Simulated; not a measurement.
**CH₂BClOS: trial inputs and their diagnosis**

Aim: try 3 inputs for CH₂BClOS as typed, read how each ends, and find what has to change.

Program: an electronic-structure code, Gaussian basis. Level of theory: the settings change from run to run. These are calculated values, not measurements.

## Step 1: The relaxed structure

An earlier PBE0-D4 in a triple-zeta def2 set relaxation fixed the geometry.

SMILES `O=CB(S)Cl`, 7 atoms, charge 0, spin multiplicity 1.

Atoms are counted from 1 here; the program's logs count them from 0.

Bond lengths: O1–C2 1.203 Å, C2–B3 1.604 Å, C2–H6 1.118 Å, B3–S4 1.776 Å, B3–Cl5 1.734 Å, S4–H7 1.347 Å. Angles: O1–C2–B3 123.4°, O1–C2–H6 119.4°, B3–C2–H6 117.2°, C2–B3–S4 120.0°, C2–B3–Cl5 119.8°, S4–B3–Cl5 120.3°, B3–S4–H7 95.6°.

As a file:

```
O    -1.32168    1.40011    0.82853
C    -0.50722    0.52467    0.70050
B     0.01792    0.00727   -0.72447
S     1.22081   -1.29712   -0.80660
Cl   -0.59327    0.72544   -2.18014
H    -0.08211    0.03294    1.61047
H     1.32674   -1.46140    0.52601
```

## Step 2: Try 1

File in.yaml:

```yaml
crystal:
  periodic: [false, false, false]
  atoms:
    - {symbol: O, position_ang: [-1.350915, 1.334487, 0.800868]}
    - {symbol: C, position_ang: [-0.499098, 0.570419, 0.705681]}
    - {symbol: B, position_ang: [0.035043, 0.036355, -0.654151]}
    - {symbol: S, position_ang: [1.264674, -1.246051, -0.805375]}
    - {symbol: Cl, position_ang: [-0.592371, 0.645034, -2.154666]}
    - {symbol: H, position_ang: [-0.040601, 0.051849, 1.606858]}
    - {symbol: H, position_ang: [1.361025, -1.491574, 0.481194]}
basis:
  gaussian: {orbitals: "6-311G**"}
hamiltonian: {xc: {name: r2SCANh}}
```

Run with:

```
> dft run in.yaml --threads 2 --pin off --events-out ev --progress --plain --max-ram 4352MiB
```

The program printed:

```text
Error: <dir> can't be read: No such file or directory (os error 2)
```

Run time: 0.05 s. Hardware: 2 threads of Arm Neoverse V1, shared host.

Diagnosis: The run ended at the input check. Its message: «<dir> can't be read: No such file or directory (os error 2)» The program finds no basis under the name given. What to do: choose a basis that the program's library holds for every element. Its coordinates are also moved off the relaxed structure.

## Step 3: Try 2

File in.yaml:

```yaml
crystal:
  periodic: [true, true, true]
  atoms:
    - {symbol: O, position_ang: [-1.321683, 1.400106, 0.828533]}
    - {symbol: C, position_ang: [-0.507218, 0.524668, 0.700497]}
    - {symbol: B, position_ang: [0.017922, 0.007270, -0.724467]}
    - {symbol: S, position_ang: [1.220812, -1.297123, -0.806603]}
    - {symbol: Cl, position_ang: [-0.593266, 0.725444, -2.180144]}
    - {symbol: H, position_ang: [-0.082107, 0.032936, 1.610474]}
    - {symbol: H, position_ang: [1.326740, -1.461403, 0.526009]}
basis:
  gaussian: {orbitals: cc-pVDZ}
magnetization: {spin_polarized: true, initial_magnetization: 2}
hamiltonian: {xc: {name: wB97X}}
output: {forces: true}
```

The command is unchanged.

The program printed:

```text
Error: YAML parse error: error: line 2 column 3: crystal: missing field `lattice` (a structure is typed as `lattice` and `atoms`, a molecule's as `atoms` in Å alone, or read from a run's directory, `checkpoint`)
 --> <input>:2:3
  |
1 | crystal:
2 |   periodic: [true, true, true]
  |   ^ crystal: missing field `lattice` (a structure is typed as `lattice` and `atoms`, a molecule's as `atoms` in Å alone, or read from a run's directory, `checkpoint`)
3 |   atoms:
4 |     - {symbol: O, position_ang: [-1.321683, 1.400106, 0.828533]}
  |
```

Wall time 0.05 s (2 threads of Arm Neoverse V1, shared host).

Diagnosis: The program refused the input. The molecule is marked periodic without a cell. It also asks for charge 0 and multiplicity 3, another species or state than the molecule above. Cure: set periodic to false, or give a lattice, and set charge and spin to those of the species named.

## Step 4: Try 3

File in.yaml:

```yaml
crystal:
  periodic: [false, false, false]
  atoms:
    - {symbol: O, position_ang: [-2.420474, 2.347619, 1.747832]}
    - {symbol: C, position_ang: [-1.097869, 0.979755, 1.381983]}
    - {symbol: B, position_ang: [0.130368, 0.165771, -1.592669]}
    - {symbol: S, position_ang: [2.368610, -2.328966, -1.453840]}
    - {symbol: Cl, position_ang: [-1.171072, 1.235835, -4.144091]}
    - {symbol: H, position_ang: [-0.332741, 0.113978, 2.991664]}
    - {symbol: H, position_ang: [2.619322, -2.560537, 1.139389]}
basis:
  gaussian: {orbitals: 6-31G}
magnetization: {spin_polarized: true, initial_magnetization: 2}
hamiltonian: {xc: {name: LC-wPBE}}
output: {forces: true}
```

The command is unchanged.

The program printed, cut to the lines that bear on the results:

```text
Functional definition: LC-wPBE
  name "LC-wPBE"
  cite "Vydrov & Scuseria, J. Chem. Phys. 125, 234109 (2006) doi:10.1063/1.2409292"
  cite "Heyd & Scuseria, J. Chem. Phys. 120, 7274 (2004) doi:10.1063/1.1668634"
  cite "Ernzerhof & Perdew, J. Chem. Phys. 109, 3313 (1998) doi:10.1063/1.476928"
  cite "Perdew, Burke & Ernzerhof, Phys. Rev. Lett. 77, 3865 (1996) doi:10.1103/PhysRevLett.77.3865"
  parent pbe
[...]
672 factors; integrals over basis functions are off by at most 1.8e-4 eV
301 factors; integrals over basis functions are off by at most 4.1e-5 eV
[...]
mean field -27117.19932794 eV, -996.5386946041 hartree, gradient 3.5e-6 eV, S^2 3.859996; 11 other end points of the search recorded, 0 dependent functions left out
[...]
reference -27117.19932795 eV, -996.5386946044 hartree; 28, 26 occupied and 29, 31 virtual orbitals, 672 factors
Total energy: -27117.19932795 eV, -996.5386946044 hartree
Atom 0 at    -2.420474     2.347619     1.747832 Å, force     3.689370    -3.821942    -0.797886 eV/Å
Atom 1 at    -1.097869     0.979755     1.381983 Å, force    -2.949916     2.998475     1.956633 eV/Å
Atom 2 at     0.130368     0.165771    -1.592669 Å, force    -0.777428     0.657394    -1.516130 eV/Å
Atom 3 at     2.368610    -2.328966    -1.453840 Å, force     0.015298    -0.015265     0.511880 eV/Å
Atom 4 at    -1.171072     1.235835    -4.144091 Å, force     0.837297    -0.708353     1.596513 eV/Å
Atom 5 at    -0.332741     0.113978     2.991664 Å, force    -0.744320     0.823820    -1.175139 eV/Å
Atom 6 at     2.619322    -2.560537     1.139389 Å, force    -0.070302     0.065871    -0.575871 eV/Å
Dipole moment:     0.854667    -0.783949     1.340364 e Å
```

It took 28 s on 2 threads of Arm Neoverse V1, shared host.

**Diagnosis.** It ended without an error, which proves nothing about the input. The coordinates are in bohr but typed as ångström. The shortest distance is 1.94 Å (O1–C2), against 1.12 Å in the relaxed molecule. It also asks for charge 0 and multiplicity 3, another species or state than the molecule above. Its energy is no property of the relaxed molecule. To mend it, take the coordinates from the file in ångström, and set charge and spin to those of the species named.

## Step 5: How the tries ended

| try | level | ended | cause | time |
| --- | --- | --- | --- | --- |
| 1 | r2SCANh/6-311G** | refused | the program finds no basis under the name given | 0.05 s |
| 2 | wB97X/cc-pVDZ | refused | the molecule is marked periodic without a cell | 0.05 s |
| 3 | LC-wPBE/6-31G | converged | the coordinates are in bohr but typed as ångström | 28 s |

2 refused, 1 converged. A refusal costs next to no computing time. The dangerous case is the input that converges on a wrong geometry, charge, spin, basis or grid: often only a look at the input shows it.
